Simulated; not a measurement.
# CoF3H6O3−: structure and electronic state

Aim: characterise CoF3H6O3− as a quartet: its structure, frontier levels and distribution of charge and spin.

Method: UKS PBE0-D4/def2-TZVPD; program: unnamed code, Gaussian basis.

Levels to be run: a search for the lowest solution at PBE-D4/def2-SVP; a single point at PBE0-D4/def2-TZVPD.

1 further run of the same task is left out (set aside as unsound or not needed).

### 1 The geometry

The geometry is that of the quartet, from an earlier relaxation (B3LYP-D4/def2-SVPD).

13 atoms, charge -1, spin multiplicity 4.

Atoms are counted from 1 here; the program's logs count them from 0.

Bond lengths: Co1–F2 1.936 Å, Co1–F3 1.922 Å, Co1–F4 1.873 Å, Co1–O5 2.196 Å, O5–H8 0.996 Å, O5–H9 0.966 Å, O6–H10 0.976 Å, O6–H11 0.974 Å, O7–H12 0.985 Å, O7–H13 0.982 Å. Angles: F2–Co1–F3 108.2°, F2–Co1–F4 115.4°, F2–Co1–O5 97.1°, F3–Co1–F4 125.9°, F3–Co1–O5 87.6°, F4–Co1–O5 116.0°, Co1–O5–H8 91.7°, Co1–O5–H9 101.8°, H8–O5–H9 103.8°, H10–O6–H11 101.9°, H12–O7–H13 101.1°.

No spin-orbit coupling is included. The ion is computed in the gas phase, without counter-ions or solvent.

Bonds by kind at the end (by distance):

```
bond  count  shortest (Å)  longest (Å)
Co–F      3         1.873        1.936
Co–O      1         2.196        2.196
 H–O      6         0.966        0.996
```

### 2 Searching for the lowest solution, PBE-D4/def2-SVP

start.molden holds the orbitals of an earlier run on this state, given as this run's starting guess.

File in.yaml:

```yaml
crystal:
  periodic: [false, false, false]
  atoms:
    - {symbol: Co, position_ang: [0.284305, 0.736768, 0.016094]}
    - {symbol: F, position_ang: [-0.865467, -0.571766, 0.860541]}
    - {symbol: F, position_ang: [2.102293, 0.341891, 0.500417]}
    - {symbol: F, position_ang: [-0.454423, 2.447470, -0.177922]}
    - {symbol: O, position_ang: [0.637718, -0.375318, -1.844685]}
    - {symbol: O, position_ang: [-2.769204, 1.527687, 1.152007]}
    - {symbol: O, position_ang: [1.130986, -2.178768, 0.102488]}
    - {symbol: H, position_ang: [0.800025, -1.220471, -1.342967]}
    - {symbol: H, position_ang: [1.523983, -0.077448, -2.088110]}
    - {symbol: H, position_ang: [-2.105698, 2.074817, 0.690863]}
    - {symbol: H, position_ang: [-2.322072, 0.663886, 1.194574]}
    - {symbol: H, position_ang: [0.288350, -1.885352, 0.519969]}
    - {symbol: H, position_ang: [1.749215, -1.483396, 0.416720]}
basis:
  gaussian: {orbitals: def2-SVP, initial_orbitals: start.molden}
total_charge: -1
magnetization: {spin_polarized: true, initial_magnetization: 3}
hamiltonian: {xc: pbe, dispersion: d4}
output: {orbitals: {seedname: orbitals}}
```

The run is started by

```bash
dft run in.yaml --threads 4 --pin off --events-out ev --progress --plain --max-ram 8704MiB
```

The program printed:

```text
Functional definition: PBE
  name "PBE"
  cite "Perdew, Burke & Ernzerhof, Phys. Rev. Lett. 77, 3865 (1996) doi:10.1103/PhysRevLett.77.3865"
  parent pbe
  parameter kappa = 0.804
  parameter beta = 0.06672455060314922
  exchange = pbe_x(kappa = kappa, mu = beta*pi^2/3)
  correlation = pbe_c(beta = beta)
1607 factors; their error is unknown
mean field evaluation 1: about -51900.0792 eV, gradient 1.5e2 eV
mean field evaluation 2: about -51940.0946 eV, gradient 6.1e1 eV
mean field evaluation 4: about -51984.2854 eV, gradient 8.1e0 eV
mean field evaluation 8: about -51985.5564 eV, gradient 2.7e-1 eV
mean field evaluation 16: about -51985.5805 eV, gradient 2.9e-5 eV
mean field evaluation 32: about -51985.5804 eV, gradient 6.2e-2 eV
mean field evaluation 64: about -51984.3253 eV, gradient 7.1e0 eV
mean field evaluation 96: about -51985.1770 eV, gradient 1.2e0 eV
mean field -51985.58051307 eV, -1910.4348467634 hartree, gradient 1.0e-5 eV, S^2 3.752712; 11 other end points of the search recorded, 0 dependent functions left out
reference -51985.58057730 eV, -1910.4348491237 hartree; 44, 41 occupied and 101, 104 virtual orbitals, 1607 factors
Total energy: -51985.80769925 eV, -1910.4431957016 hartree
```

Run time: 7.5 s. Hardware: 4 threads of Intel Xeon 6975P-C, shared host.

HOMO 0.71 eV, LUMO 1.82 eV (over both spins); ⟨S²⟩ 3.753 (pure: 3.75). Doubts: highest occupied level lies above zero.

### 3 Single point, PBE0-D4/def2-TZVPD

Changes to in.yaml since step 2:

```diff
@@ -17,6 +17,7 @@
 basis:
-  gaussian: {orbitals: def2-SVP, initial_orbitals: start.molden}
+  gaussian: {orbitals: def2-TZVPD, initial_orbitals: start.molden}
 total_charge: -1
 magnetization: {spin_polarized: true, initial_magnetization: 3}
-hamiltonian: {xc: pbe, dispersion: d4}
+hamiltonian: {xc: pbe0, dispersion: d4}
+scf: {omitted_lower_state_checks: [starts]}
 output: {orbitals: {seedname: orbitals}}
```

The command is unchanged.

The program printed, cut to the lines that bear on the results:

```text
Functional definition: PBE0
  name "PBE0"
  cite "Adamo & Barone, J. Chem. Phys. 110, 6158 (1999) doi:10.1063/1.478522"
  cite "Perdew, Burke & Ernzerhof, Phys. Rev. Lett. 77, 3865 (1996) doi:10.1103/PhysRevLett.77.3865"
  parent pbe
[...]
2014 factors; their error is unknown
[...]
mean field -52010.10269110 eV, -1911.3360201840 hartree, gradient 5.0e-6 eV, S^2 3.754215; 0 other end points of the search recorded, 0 dependent functions left out
reference -52010.10274414 eV, -1911.3360221333 hartree; 44, 41 occupied and 298, 301 virtual orbitals, 2014 factors
Total energy: -52010.29598228 eV, -1911.3431235038 hartree
Checks for a lower state left out: starts
```

Run time: 33 s. Hardware: 4 threads of Intel Xeon 6975P-C, shared host; peak memory 2.7 GiB.

Report: HOMO -3.12 eV, LUMO 2.68 eV (over both spins); ⟨S²⟩ 3.754 (pure: 3.75).

Mulliken charges, from this run's orbitals:

Co1 1.22; F2 -0.80; F3 -0.78; F4 -0.82; O5 -0.61; O6 -0.70; O7 -0.85; H8 0.45; H9 0.34; H10 0.37; H11 0.34; H12 0.42; H13 0.41

Mulliken spin populations:

Co1 2.85; F2 0.05; F3 0.04; F4 0.06; O5 0.01; O6 0.00; O7 0.00; H8 0.00; H9 0.00; H10 0.00; H11 0.00; H12 0.00; H13 0.00

Largest Mayer bond orders: O5–H9 0.89; O6–H10 0.83; O6–H11 0.81; O7–H13 0.77; O5–H8 0.74; O7–H12 0.73; Co1–F2 0.33; Co1–F3 0.31; Co1–F4 0.31; Co1–O5 0.27.

### 4 Outcome

| quantity | value |
| --- | --- |
| point group | C1 |
| near neighbours of the metal | F 1.94, F 1.92, F 1.87, O 2.20 Å |
| HOMO, LUMO at PBE0-D4/def2-TZVPD (over both spins) | -3.12, 2.68 eV |
| ⟨S²⟩ | 3.754 |
| charge on the metal (Mulliken, PBE0-D4/def2-TZVPD) | +1.22 e |
| spin on the metal (Mulliken) | 2.85 |

The metal has 4 near neighbours by the distance rule, from 1.87 to 2.20 Å. Of 3 unpaired electrons, 2.85 sit on the metal by Mulliken's count. No usable vibrations, so a minimum isn't proven. Whether this spin is the lowest isn't tested here. The point group is read from a loosely relaxed geometry; soft torsions can leave it below the true symmetry.
